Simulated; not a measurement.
# Te²⁺ in [Kr] 4d10 5s2 5p2: an all-electron calculation

What are the levels of the tellurium ion Te2+, how large are its shells, and how does its energy divide?

Method: non-relativistic Kohn-Sham, LDA (Slater exchange, Perdew-Wang correlation), spin-polarised, spherical densities, point nucleus; open shells are filled with parallel spins first. Code: a radial shooting solver on a logarithmic mesh, Libxc functionals.

**Experimental background.**

From NIST: ionisation energy of Te²⁺ 27.84 ± 0.04 eV.

The results are compared with them further down.

## Step 1: The system

| Property | Result |
| --- | --- |
| element | tellurium (Z = 52) |
| charge | +2 |
| electrons | 50 |
| configuration | [Kr] 4d10 5s2 5p2 |

The outer shells:

Te²⁺
```
[Kr] core
4d [↑↓][↑↓][↑↓][↑↓][↑↓]
5s [↑↓]
5p [↑ ][↑ ][  ]
```

In the logs a row gives level, spin channel, occupation and eigenvalue; Etot, Ekin, Encl (electron-nucleus), Eh (Hartree) and Exc are energies, all in hartree; err is the last residual, it the number of iterations.

## Step 2: Self-consistent calculation

Input:

```text
Z 52
configuration [Kr] 4d10 5s2 5p2
relativity non-relativistic
functional lda,pw
spin polarised
nucleus point
```

On the command line:

```
> python run_ks.py task.json out
```

All runs below come from this command, one after another.

The program printed:

```text
1s      1   1.0000       -1116.55236796
2s      1   1.0000        -167.73677237
2p      1   3.0000        -157.52464925
3s      1   1.0000         -33.85098076
3p      1   3.0000         -29.57441555
3d      1   5.0000         -21.60146683
4s      1   1.0000          -6.28343706
4p      1   3.0000          -4.81048232
4d      1   5.0000          -2.31773871
5s      1   1.0000          -1.18243443
5p      1   2.0000          -0.84935443
1s      2   1.0000       -1116.54969630
2s      2   1.0000        -167.73538490
2p      2   3.0000        -157.52250536
3s      2   1.0000         -33.84850589
3p      2   3.0000         -29.57173321
3d      2   5.0000         -21.59898973
4s      2   1.0000          -6.27789042
4p      2   3.0000          -4.80422584
4d      2   5.0000          -2.30746076
5s      2   1.0000          -1.12944066
5p      2   0.0000          -0.79553511
Etot -6607.604781848299
Ekin 6604.08176891357
Encl -15664.719567136195
Eh 2618.032256787552
Exc -164.99924041322538
err 3.800383082966802e-10
it 15
```

Residual by iteration: 5.3e+00, 2.6e+00, 4.1e-01, 1.4e-01, 2.8e-02, 3.7e-03, 2.7e-03, 5.1e-04, 3.4e-05, 1.8e-05, 8.7e-06, 5.1e-08, 1.1e-08, 3.8e-10, 3.8e-10.

## Step 3: Orbitals and density

Radial moments (bohr):

```csv
level,occupation,energy (eV),<r>,outermost maximum (interpolated),90 % within,nodes
1s up,1,-30383,0.02926,0.0194,0.0520,0
1s down,1,-30383,0.02926,0.0194,0.0520,0
2s up,1,-4564.4,0.1261,0.107,0.194,1
2s down,1,-4564.3,0.1261,0.107,0.194,1
2p up,3,-4286.5,0.1074,0.0837,0.174,0
2p down,3,-4286.4,0.1074,0.0837,0.174,0
3s up,1,-921.13,0.3363,0.306,0.493,2
3s down,1,-921.06,0.3363,0.306,0.493,2
3p up,3,-804.76,0.3267,0.292,0.489,1
3p down,3,-804.69,0.3267,0.292,0.489,1
3d up,5,-587.81,0.2972,0.238,0.467,0
3d down,5,-587.74,0.2972,0.238,0.467,0
4s up,1,-170.98,0.7949,0.728,1.15,3
4s down,1,-170.83,0.7946,0.728,1.15,3
4p up,3,-130.90,0.8341,0.749,1.22,2
4p down,3,-130.73,0.8333,0.749,1.22,2
4d up,5,-63.069,0.9637,0.807,1.48,1
4d down,5,-62.789,0.9596,0.806,1.47,1
5s up,1,-32.176,2.043,1.82,2.95,4
5s down,1,-30.734,2.039,1.81,2.95,4
5p up,2,-23.112,2.345,2.06,3.41,3
5p down,0,-21.648,2.363,2.05,3.46,3
```

The radial density on a logarithmic grid:

```csv
r (bohr),4πr²ρ (e/bohr)
0.000966,1.049
0.00148,2.322
0.00227,5.071
0.00347,10.45
0.00535,20.41
0.00817,35.60
0.0126,53.75
0.0192,64.90
0.0294,61.58
0.0453,58.51
0.0692,77.16
0.107,81.65
0.163,61.82
0.251,71.37
0.383,41.42
0.586,23.59
0.902,22.63
1.38,7.225
2.12,2.720
3.25,0.6536
5.00,0.02569
```

Electron localisation function: r (bohr), ELF and a bar.

```
 0.000966  1.00 ##############################
  0.00148  1.00 ##############################
  0.00227  1.00 ##############################
  0.00347  1.00 ##############################
  0.00535  1.00 ##############################
  0.00817  1.00 ##############################
   0.0126  0.99 ##############################
   0.0192  0.94 ############################
   0.0294  0.63 ###################
   0.0453  0.32 #########
   0.0692  0.62 ###################
    0.107  0.70 #####################
    0.163  0.33 ##########
    0.251  0.70 #####################
    0.383  0.55 #################
    0.586  0.36 ###########
    0.902  0.76 #######################
     1.38  0.31 #########
     2.12  0.58 #################
     3.25  0.66 ####################
     5.00  0.04 #
```

Slater integrals of the outer shells (eV):

```csv
integral,shells,value
F0,"5p, 5p",10.448
F2,"5p, 5p",5.675
F0,"5p, 5s",11.120
G1,"5p, 5s",7.536
F0,"5p, 4d",13.051
F2,"5p, 4d",3.586
G1,"5p, 4d",1.126
G3,"5p, 4d",1.046
F0,"5p, 4p",13.247
F2,"5p, 4p",3.092
```

X-ray form factor f at sin θ/λ (1/Å): 0.05: 49.27, 0.15: 44.57, 0.25: 38.75, 0.4: 31.29, 0.6: 24.03, 1: 16.78, 1.5: 11.48.

## Step 4: What came out

| quantity | value |
| --- | --- |
| total energy | -6607.60478 hartree |
| exchange-correlation share of it | 2.50 % |
| −T/E | 0.9995 |
| highest occupied level | 5p up, -23.112 eV |
| most extended occupied level | 5p up, <r> = 2.34 bohr |
| radius at density 0.001 e/bohr³ | 3.95 bohr |
| maxima of the radial density | 4 |
| ionisation energy, NIST | 27.84 (exp.) eV |

**Reading.** 5 principal shells are occupied and 4 maxima appear in the radial density; where shells overlap, one shows as a shoulder or not at all. The ratio −T/E is 0.9995; for a non-relativistic Coulomb system it is 1 up to the kinetic part of correlation. Minus the highest eigenvalue, 23.112 eV, is 83 % of the tabulated ionisation energy (27.84 eV); the potential of a semilocal functional falls off too fast, so its top eigenvalue is too shallow. Relativity is left out here, which matters for elements this heavy. Open shells are spherical and high-spin; term and fine-structure splittings are not resolved.

The run behind this took 0.16 s of wall time on one thread (processor not recorded).
